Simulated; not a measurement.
**GeSb4Te7 (P-3m1): projected density of states, by script**

The task is a projected density of states, for GeSb4Te7 (P-3m1).

All numbers are computed with an electronic-structure code through its Python package. Level of theory: DFT PBE, plane waves, PAW.

## (1) The structure

Symmetry: P-3m1, No. 164, trigonal system. The conventional cell has a = 4.289 Å, b = 4.289 Å, c = 24.638 Å, α = 90.00°, β = 90.00°, γ = 120.00°. Ge (site symmetry -3m) has 6 Te at 3.00 Å as nearest neighbours. Sb (site symmetry 3m) has 6 Te at 3.01 to 3.18 Å as nearest neighbours. Sb (site symmetry 3m) is surrounded by 6 Te at 3.00 to 3.19 Å. Around Te (site symmetry 3m) lie 3 Sb at 3.01 Å. Around Te (site symmetry 3m) lie 3 Sb at 3.00 Å. Around Te (site symmetry 3m) lie 3 Ge at 3.00 Å and 3 Sb at 3.19 Å. Te (site symmetry -3m) has 6 Sb at 3.18 Å as nearest neighbours.

The script holds or builds the structure itself.

## (2) Script

Contents of pdos.py:

```python
'''Projected density of states of GeSb4Te7.'''

import warnings

import dft
import matplotlib.pyplot as plt
import numpy as np

XC = 'PBE'
MESH = (6, 6, 1)
FILLING = 'Fixed'
EXTRA_BANDS = 30

warnings.simplefilter('ignore', dft.DeckWarning)

cell = (
    dft.Lattice.from_parameters(4.2893, 4.2893, 24.63778, alpha=90, beta=90, gamma=120)
    .space_group(164)
    .atom('Ge', [0.0, 0.0, 0.5])
    .atom('Sb', [2 / 3, 1 / 3, 0.9189])
    .atom('Sb', [1 / 3, 2 / 3, 0.34975])
    .atom('Te', [1 / 3, 2 / 3, 0.84973])
    .atom('Te', [0.0, 0.0, 0.71898])
    .atom('Te', [2 / 3, 1 / 3, 0.43139])
    .atom('Te', [0.0, 0.0, 0.0])
)

setup = cell.calculation()
setup = setup.functional(XC).basis(17 * dft.Ha)
setup = setup.kpoints(*MESH)
setup = setup.occupations(FILLING)
setup = setup.scf(extra_bands=EXTRA_BANDS)
setup = setup.density_of_states(projected=True, energy_step=0.05)
history = []
done = setup.session().plan().execute(on_event=lambda event: history.append(event['data']['dr2_ev']) if event['event'] == 'scf_iter' else None)
summary = done.report
print('density residual by iteration (eV):', ' '.join(f'{value:.1e}' for value in history[:40]))

dos = done.density_of_states()
energy = np.asarray(dos.energies_ev) - dos.fermi_ev
curves = {}
for site in done.projected_density_of_states().sites:
    for shell in site.shells:
        weight = sum(np.sum(curve.g_bin_mean_per_ev, axis=0) for curve in shell.curves)
        name = f'{site.species} {shell.label}'
        curves[name] = curves.get(name, 0) + weight

window = (energy > -10) & (energy < 6)
fig, ax = plt.subplots(figsize=(5.5, 3.5))
for name, g in curves.items():
    if g[window].max() > 0.05:
        ax.plot(energy[window], g[window], label=name, lw=1)
        print(f'{name:8s} peak {g[window].max():7.3f} states/eV at {energy[window][g[window].argmax()]:6.2f} eV')
ax.set(xlabel='E - E_F (eV)', ylabel='states/eV')
ax.legend(fontsize=7)
fig.tight_layout()
fig.savefig('pdos.png', dpi=100)
```

## (3) The input behind the calls

The engine receives this input:

```yaml
crystal:
  lattice:
    a: 4.2893
    b: 4.2893
    c: 24.63778
    alpha: 90.0
    beta: 90.0
    gamma: 120.0
  space_group: 164
  atoms:
    - { symbol: Ge, position: [0.0, 0.0, 0.5] }
    - { symbol: Sb, position: [0.6666666666666666, 0.3333333333333333, 0.9189] }
    - { symbol: Sb, position: [0.3333333333333333, 0.6666666666666666, 0.34975] }
    - { symbol: Te, position: [0.3333333333333333, 0.6666666666666666, 0.84973] }
    - { symbol: Te, position: [0.0, 0.0, 0.71898] }
    - { symbol: Te, position: [0.6666666666666666, 0.3333333333333333, 0.43139] }
    - { symbol: Te, position: [0.0, 0.0, 0.0] }
basis:
  ecutwfc: 462.593566181796
kpoints:
  mp_grid:
    grid: [6, 6, 1]
hamiltonian:
  xc: pbe
scf:
  n_extra_bands: 30
  occupations:
    method: fixed
output:
  dos:
    de: 0.05
    projected: true
```

## (4) Launch

Started as:

```
> python pdos.py
```

The program printed:

```text
density residual by iteration (eV): 2.2e-02 4.1e-02 7.5e-03 1.0e-03 1.3e-04 1.7e-05 2.5e-06 3.6e-07 2.4e-08
Ge 4S    peak   1.799 states/eV at  -7.91 eV
Ge 4P    peak   2.822 states/eV at   1.14 eV
Sb 5S    peak   5.619 states/eV at  -9.21 eV
Sb 5P    peak   9.356 states/eV at   1.14 eV
Te 5S    peak   2.499 states/eV at  -8.46 eV
Te 5P    peak  15.996 states/eV at  -0.81 eV
```

Wall time 39 s (1 thread of Arm Neoverse V1, shared host); peak memory 0.9 GiB.

## (5) What the engine kept of the run

From the engine's report, whether the script printed it or not:

| item | value |
| --- | --- |
| SCF cycles in all | 9 |
| k-points solved | 7 |
| plane waves | 8889 |
| bands | 123 |
| valence electrons | 186 |
| free energy (eV) | -79094.14415 |
| Fermi level (eV) | 8.516 |
| lowest empty less highest filled level on the mesh, by band count (eV) | 0.602 |

## (6) Density of states

From dos.tsv among the run's results, states per cell in windows of 2 eV from the Fermi level (on a coarse mesh the curve is spiky, and it ends where the bands solved end):

| from | to | states |
| --- | --- | --- |
| -10 | -8 | 7.29 |
| -8 | -6 | 2.71 |
| -6 | -4 | 6.04 |
| -4 | -2 | 20.35 |
| -2 | 0 | 15.62 |
| 0 | 2 | 12.49 |
| 2 | 4 | 15.12 |
| 4 | 6 | 13.00 |
| 6 | 8 | 14.97 |

## (7) Summary of results

```
       quantity                                value
    free energy  -79094.1442 eV (-6591.1787 eV/atom)
gap on the mesh                              0.60 eV
```

In words: On the mesh the gap is 0.60 eV; the true edges may lie between its points. Spin-orbit coupling is left out, which matters for the heavy elements here. Reading the output:
- Spin-orbit coupling, left out here, can change this gap by several tenths of an eV, and inverted bands can meet off the mesh.
- Peaks are the largest values inside the energy window taken; deeper bands lie outside it.
- The crystal has a gap of about 0.60 eV on the mesh; bins of finite width blur the band edges.
- This cell is a computed structure, which may not be the phase found in nature.
- Curves are summed over the cell's atoms. Only shells that the potentials hold have channels, so projections don't add up to the total, least of all where a shell is missing (p of most metals); heights and places of peaks move with the mesh.
- The computed bands are complete only to about 7.1 eV above the Fermi level; beyond that the density of states is undercounted.
